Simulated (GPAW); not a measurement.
# InSb3 (Pm-3m) in GPAW: equation of state with r2SCAN

Aim: the equation of state of InSb3 with r2SCAN.

All numbers are computed with GPAW 26.7.0; they aren't measurements. Logs are shortened: lines on timing, memory, paths and dates and some standing lists are left out, and cuts for length are marked. The log counts tension as positive stress, the text compression.

### 1 Starting point

Symmetry: Pm-3m, No. 221, cubic system. The conventional cell has a = 4.806 Å, b = 4.806 Å, c = 4.806 Å, α = 90.00°, β = 90.00°, γ = 90.00°. Around Sb (site symmetry 4/mmm) lie 8 Sb at 3.40 Å and 4 In at 3.40 Å. Around In (site symmetry m-3m) lie 12 Sb at 3.40 Å.

The cell comes from a database or a generator and needn't be the stable form of this composition.

### 2 Equation of state, r2SCAN

File run.py:

```python
from ase import Atoms
from ase.eos import EquationOfState
from ase.io import Trajectory
from ase.units import GPa
from ase.parallel import parprint
from gpaw import GPAW, PW

atoms = Atoms(['Sb', 'Sb', 'Sb', 'In'],
              cell=[[4.806367, 0.0, 0.0],
                    [0.0, 4.806367, 0.0],
                    [0.0, 0.0, 4.806367]],
              scaled_positions=[[0.5, 0.5, 0.0],
                                [0.0, 0.5, 0.5],
                                [0.5, 0.0, 0.5],
                                [0.0, 0.0, 0.0]],
              pbc=True)

traj = Trajectory('eos.traj', 'w')
volumes, energies = [], []
for x in [0.94, 0.96, 0.98, 1.0, 1.02, 1.04, 1.06]:
    a = atoms.copy()
    a.set_cell(atoms.cell * x**(1 / 3), scale_atoms=True)
    calc = GPAW(mode=PW(600),
                xc='MGGA_X_R2SCAN+MGGA_C_R2SCAN',
                kpts={'size': (6, 6, 6), 'gamma': True},
                occupations={'name': 'fermi-dirac', 'width': 0.05},
                nbands=45,
                convergence={'density': 1e-05, 'energy': 1e-05},
                maxiter=150,
                txt=f'eos-{x:.2f}.txt')
    a.calc = calc
    energies.append(a.get_potential_energy(force_consistent=True))
    volumes.append(a.get_volume())
    p = -a.get_stress()[:3].mean() / GPa
    calc.write(f'eos-{x:.2f}.gpw')
    traj.write(a)
    parprint(f'{x:.2f} {volumes[-1]:10.4f} A^3 {energies[-1]:14.6f} eV {p:9.3f} GPa', flush=True)

v0, e0, B = EquationOfState(volumes, energies, eos='birchmurnaghan').fit()
parprint(f'V0 = {v0:.4f} A^3, E0 = {e0:.6f} eV, B0 = {B / GPa:.2f} GPa')
```

Potentials or basis: GPAW PAW data sets (gpaw-data 1.2.1), pw.

Launch:

```bash
$ OMP_NUM_THREADS=1 mpirun -n 4 gpaw python run.py
```

Output:

```text
__  _  _
 | _ |_)|_||  |
 |__||  | ||/\| - 26.7.0

Input parameters:
  mode=PW(ecut=600.0),
  convergence={'density': 1e-05, 'energy': 1e-05},
  kpts=MonkhorstPack(size=(6, 6, 6), gamma=True),
  maxiter=150,
  nbands=45,
  occupations=Occupations(name='fermi-dirac', width=0.05),
  xc=XC(name='MGGA_X_R2SCAN+MGGA_C_R2SCAN')

Diagonalizing LCAO Hamiltonian
Converting LCAO to pw mode
    .-----------.
   /|           |
  / |           |
 *  |           |
 |  |           |
 | Sb           |
 |  .--Sb-------.
 | /     Sb    /
 |/           /
 In----------*

Atoms  # Å, Bohr magnetons
|   | symbol |        x |        y |        z |    initial magnetic moments |
|---|--------|----------|----------|----------|-----------------------------|
| 0 |     Sb | 2.354125 | 2.354125 | 0.000000 | ( 0.0000,  0.0000,  0.0000) |
| 1 |     Sb | 0.000000 | 2.354125 | 2.354125 | ( 0.0000,  0.0000,  0.0000) |
| 2 |     Sb | 2.354125 | 0.000000 | 2.354125 | ( 0.0000,  0.0000,  0.0000) |
| 3 |     In | 0.000000 | 0.000000 | 0.000000 | ( 0.0000,  0.0000,  0.0000) |

Unit cell  # Å
| periodic |        x |        y |        z |  lengths |    angles |
|----------|----------|----------|----------|----------|-----------|
|      yes | 4.708250 | 0.000000 | 0.000000 | 4.708250 | 90.000000 |
|      yes | 0.000000 | 4.708250 | 0.000000 | 4.708250 | 90.000000 |
|      yes | 0.000000 | 0.000000 | 4.708250 | 4.708250 | 90.000000 |

Number of symmetries: 48
Symmetry operations  # r_c * U_cc + t_c -> r_c
|    | kind |            matrix            |
|----|------|------------------------------|
|  0 |  E   |  1, 0, 0,  0, 1, 0,  0, 0, 1 |
|  1 |  σ   |  1, 0, 0,  0, 1, 0,  0, 0,-1 |
|  2 |  σ   |  1, 0, 0,  0, 0, 1,  0, 1, 0 |
|  3 |  C4  |  1, 0, 0,  0, 0, 1,  0,-1, 0 |
|  4 |  C4  |  1, 0, 0,  0, 0,-1,  0, 1, 0 |
|  5 |  σ   |  1, 0, 0,  0, 0,-1,  0,-1, 0 |
|  6 |  σ   |  1, 0, 0,  0,-1, 0,  0, 0, 1 |
|  7 |  C2  |  1, 0, 0,  0,-1, 0,  0, 0,-1 |
|  8 |  σ   |  0, 1, 0,  1, 0, 0,  0, 0, 1 |
|  9 |  C2  |  0, 1, 0,  1, 0, 0,  0, 0,-1 |
| 10 |  C3  |  0, 1, 0,  0, 0, 1,  1, 0, 0 |
| 11 |  S6  |  0, 1, 0,  0, 0, 1, -1, 0, 0 |
| 12 |  S6  |  0, 1, 0,  0, 0,-1,  1, 0, 0 |
| 13 |  C3  |  0, 1, 0,  0, 0,-1, -1, 0, 0 |
| 14 |  C4  |  0, 1, 0, -1, 0, 0,  0, 0, 1 |
| 15 |  S4  |  0, 1, 0, -1, 0, 0,  0, 0,-1 |
| 16 |  C3  |  0, 0, 1,  1, 0, 0,  0, 1, 0 |
| 17 |  S6  |  0, 0, 1,  1, 0, 0,  0,-1, 0 |
| 18 |  σ   |  0, 0, 1,  0, 1, 0,  1, 0, 0 |
| 19 |  C4  |  0, 0, 1,  0, 1, 0, -1, 0, 0 |
| 20 |  C2  |  0, 0, 1,  0,-1, 0,  1, 0, 0 |
| 21 |  S4  |  0, 0, 1,  0,-1, 0, -1, 0, 0 |
| 22 |  S6  |  0, 0, 1, -1, 0, 0,  0, 1, 0 |
| 23 |  C3  |  0, 0, 1, -1, 0, 0,  0,-1, 0 |
| 24 |  S6  |  0, 0,-1,  1, 0, 0,  0, 1, 0 |
| 25 |  C3  |  0, 0,-1,  1, 0, 0,  0,-1, 0 |
| 26 |  C4  |  0, 0,-1,  0, 1, 0,  1, 0, 0 |
| 27 |  σ   |  0, 0,-1,  0, 1, 0, -1, 0, 0 |
| 28 |  S4  |  0, 0,-1,  0,-1, 0,  1, 0, 0 |
| 29 |  C2  |  0, 0,-1,  0,-1, 0, -1, 0, 0 |
| 30 |  C3  |  0, 0,-1, -1, 0, 0,  0, 1, 0 |
| 31 |  S6  |  0, 0,-1, -1, 0, 0,  0,-1, 0 |
| 32 |  C4  |  0,-1, 0,  1, 0, 0,  0, 0, 1 |
| 33 |  S4  |  0,-1, 0,  1, 0, 0,  0, 0,-1 |
| 34 |  S6  |  0,-1, 0,  0, 0, 1,  1, 0, 0 |
| 35 |  C3  |  0,-1, 0,  0, 0, 1, -1, 0, 0 |
| 36 |  C3  |  0,-1, 0,  0, 0,-1,  1, 0, 0 |
| 37 |  S6  |  0,-1, 0,  0, 0,-1, -1, 0, 0 |
| 38 |  σ   |  0,-1, 0, -1, 0, 0,  0, 0, 1 |
| 39 |  C2  |  0,-1, 0, -1, 0, 0,  0, 0,-1 |
| 40 |  σ   | -1, 0, 0,  0, 1, 0,  0, 0, 1 |
| 41 |  C2  | -1, 0, 0,  0, 1, 0,  0, 0,-1 |
| 42 |  C2  | -1, 0, 0,  0, 0, 1,  0, 1, 0 |
| 43 |  S4  | -1, 0, 0,  0, 0, 1,  0,-1, 0 |
| 44 |  S4  | -1, 0, 0,  0, 0,-1,  0, 1, 0 |
| 45 |  C2  | -1, 0, 0,  0, 0,-1,  0,-1, 0 |
| 46 |  C2  | -1, 0, 0,  0,-1, 0,  0, 0, 1 |
| 47 |  i   | -1, 0, 0,  0,-1, 0,  0, 0,-1 |

BZ-sampling:
  Number of BZ points: 216
  Number of IBZ points: 20

  Monkhorst-Pack size: [6, 6, 6]
  Monkhorst-Pack shift: [0.08333333333333333, 0.08333333333333333, 0.08333333333333333]

K-points  # in reciprocal-cell coordinates
|     |                                coordinates |     weight |
|-----|--------------------------------------------|------------|
|   0 | (  0.00000000,   0.00000000,   0.00000000) | 0.00462963 |
|   1 | (  0.16666667,   0.00000000,   0.00000000) | 0.02777778 |
|   2 | (  0.16666667,   0.16666667,   0.00000000) | 0.05555556 |
|   3 | (  0.16666667,   0.16666667,   0.16666667) | 0.03703704 |
|   4 | (  0.33333333,   0.00000000,   0.00000000) | 0.02777778 |
|   5 | (  0.33333333,   0.16666667,   0.00000000) | 0.11111111 |
|   6 | (  0.33333333,   0.16666667,   0.16666667) | 0.11111111 |
|   7 | (  0.33333333,   0.33333333,   0.00000000) | 0.05555556 |
|   8 | (  0.33333333,   0.33333333,   0.16666667) | 0.11111111 |
|   9 | (  0.33333333,   0.33333333,   0.33333333) | 0.03703704 |
| ... |                                            |            |
|  19 | (  0.50000000,   0.50000000,   0.50000000) | 0.00462963 |

Plane wave coefficients: 3523
Cutoff: 600.0 eV

Spin-components: 1 (collinear spins)
Bands:           45
Projectors:      24
Spin-degeneracy: 2
Datatype:        complex128

Parallelization:
  kpt:    4
  domain: 1
  band:   1

Density:
  Valence electrons: 58.0
  Components: 1
  Grid points: [27 27 27]
  Charge: 0.0  # |e|

Potential:
  Grid points: [27 27 27]

species:
  Sb:
    name:    Antimony
    Z:       51.0
    valence: 15
    core:    36
    charge:  0.0  # [|e|]
    compensation charges:
      type: gauss
      rc: 0.36  # [Å]
      lmax: 2
    cutoffs:
      filter: 2.23  # [Å]
      core: 2.23  # [Å]
    projectors
    | kind |    occ | energy [eV] | rcut [Å] |
    |------|--------|-------------|----------|
    |   5s |  2.000 |     -12.815 |    1.154 |
    |   5p |  3.000 |      -4.830 |    1.233 |
    |   4d | 10.000 |     -33.514 |    1.196 |
    |    s |        |      14.396 |    1.154 |
    |    p |        |      22.381 |    1.233 |
    |    d |        |      -6.303 |    1.196 |

    Using partial waves for Sb as LCAO basis

  In:
    name:    Indium
    Z:       49.0
    valence: 13
    core:    36
    charge:  0.0  # [|e|]
    compensation charges:
      type: gauss
      rc: 0.36  # [Å]
      lmax: 2
    cutoffs:
      filter: 2.09  # [Å]
      core: 2.48  # [Å]
    projectors
    | kind |    occ | energy [eV] | rcut [Å] |
    |------|--------|-------------|----------|
    |   5s |  2.000 |      -8.203 |    1.185 |
    |   5p |  1.000 |      -2.521 |    1.244 |
    |   4d | 10.000 |     -18.629 |    1.148 |
    |    s |        |      19.008 |    1.185 |
    |    p |        |      24.691 |    1.244 |
    |    d |        |       8.583 |    1.148 |

    Using partial waves for In as LCAO basis

Reference energy: -688820.094404  # eV

eigensolver:
  PPCG
  Converge bands: occupied
  niter=2

density mixing:
  MSR1-Mixer
  Pratt-step length: 0.05
  Maximum mixing coefficient: 0.75
  Old densities: 10
  SVD Regularization: 0.005
  Good broyden scale: 1.0
  Trust region scale: 1.0
  Backstep threshold: 4.0
  History deletion threshold: 6.0
  Fourier metric: weight=20.0, sigma=0.015

occupation numbers:
  Fermi-Dirac:
    width: 0.0500  # eV

poisson solver:
  ecut: 4800.0  # eV

xc functional:
  name: MGGA_X_R2SCAN+MGGA_C_R2SCAN with 2 nearest neighbor stencil

convergence criteria:
- Maximum integral of absolute [dens]ity change: 1e-05 electrons / valence electron
- Maximum [total energy] change in last 3 cyles: 1e-05 eV / valence electron
- Maximum integral of absolute [eigenst]ate change: 4e-08 eV^2 / valence electron
maximum number of iterations: 150

SCF iterations
|iter     | |      energy | eigst |  dens |
|---------|-|-------------|-------|-------|
|iter:   1| |  -79.806922 | +0.66 |       |
|iter:   2| |  -73.725821 | -0.73 | -1.86 |
|iter:   3| |  -73.751346 | -2.16 | -1.82 |
|iter:   4| |  -73.772797 | -2.94 | -1.98 |
|iter:   5| |  -73.779932 | -2.85 | -2.13 |
|iter:   6| |  -73.781477 | -3.94 | -2.57 |
|iter:   7| |  -73.782188 | -4.32 | -2.78 |
|iter:   8| |  -73.782230 | -5.57 | -3.30 |
|iter:   9| |  -73.782247c| -6.23 | -3.36 |
|iter:  10| |  -73.782257c| -7.11 | -3.53 |
|iter:  11| |  -73.782267c| -6.26 | -3.67 |
|iter:  12| |  -73.782276c| -5.94 | -3.97 |
|iter:  13| |  -73.782276c| -7.71c| -5.27c|

Converged in 13 steps
Energy contributions relative to reference atoms: (reference = -688820.094404)

Energy contributions:
  Kinetic:          31.063656
  Coulomb:         -28.561727
  Zero:              0.192987
  External:          0.000000
  Xc:              -76.468594
  Entropy:          -0.017197
  Spinorbit:         0.000000
  ----------------------------
  Free energy:     -73.790874
  Extrapolated:    -73.782276

dipole moment: (-32.780273, -32.780273, -32.780273)  # |e|*Ang

Fermi level: 8.098
Eigenvalues  # (at kpt = [0.000, 0.000, 0.000])
| band index |      eig [eV] | occ [0-2] |
|------------|---------------|-----------|
|          0 |       -22.048 |     2.000 |
|        ... |               |           |
|         19 |        -6.978 |     2.000 |
|         20 |        -5.094 |     2.000 |
|         21 |         0.540 |     2.000 |
|         22 |         0.540 |     2.000 |
|         23 |         3.221 |     2.000 |
|         24 |         3.221 |     2.000 |
[... 8 lines left out ...]
|         33 |        13.517 |     0.000 |
|         34 |        13.517 |     0.000 |
|        ... |               |           |
|         44 |        20.070 |     0.000 |

No gap
No difference between direct/indirect transitions

Stress tensor  # eV/Ang^3
|         x |         y |         z |
|-----------|-----------|-----------|
| -0.018325 |  0.000000 |  0.000000 |
|  0.000000 | -0.018325 |  0.000000 |
|  0.000000 |  0.000000 | -0.018325 |

# Writing to eos-0.94.gpw (mode='')
```

It took 7.2 min on 4 MPI ranks of Arm Neoverse V1, shared host; peak memory 0.81 GiB.

What came out:

```yaml
Equilibrium_volume: "27.41 Å³/atom (rough: see the caveat)"
Bulk_modulus: 54 GPa (rough)
```

Energy against volume, from the lowest point:
| volume (Å³/atom) | energy (meV/atom) |
| --- | --- |
| 26.093 | 11.45 |
| 26.648 | 3.50 |
| 27.203 | 0.00 |
| 27.758 | 0.43 |
| 28.313 | 4.46 |
| 28.868 | 11.62 |
| 29.424 | 21.57 |

Caveat: the PAW data sets were made with another functional, which shifts forces and pressure a little. The run has no spin-orbit coupling, so splittings on Sb are missing.
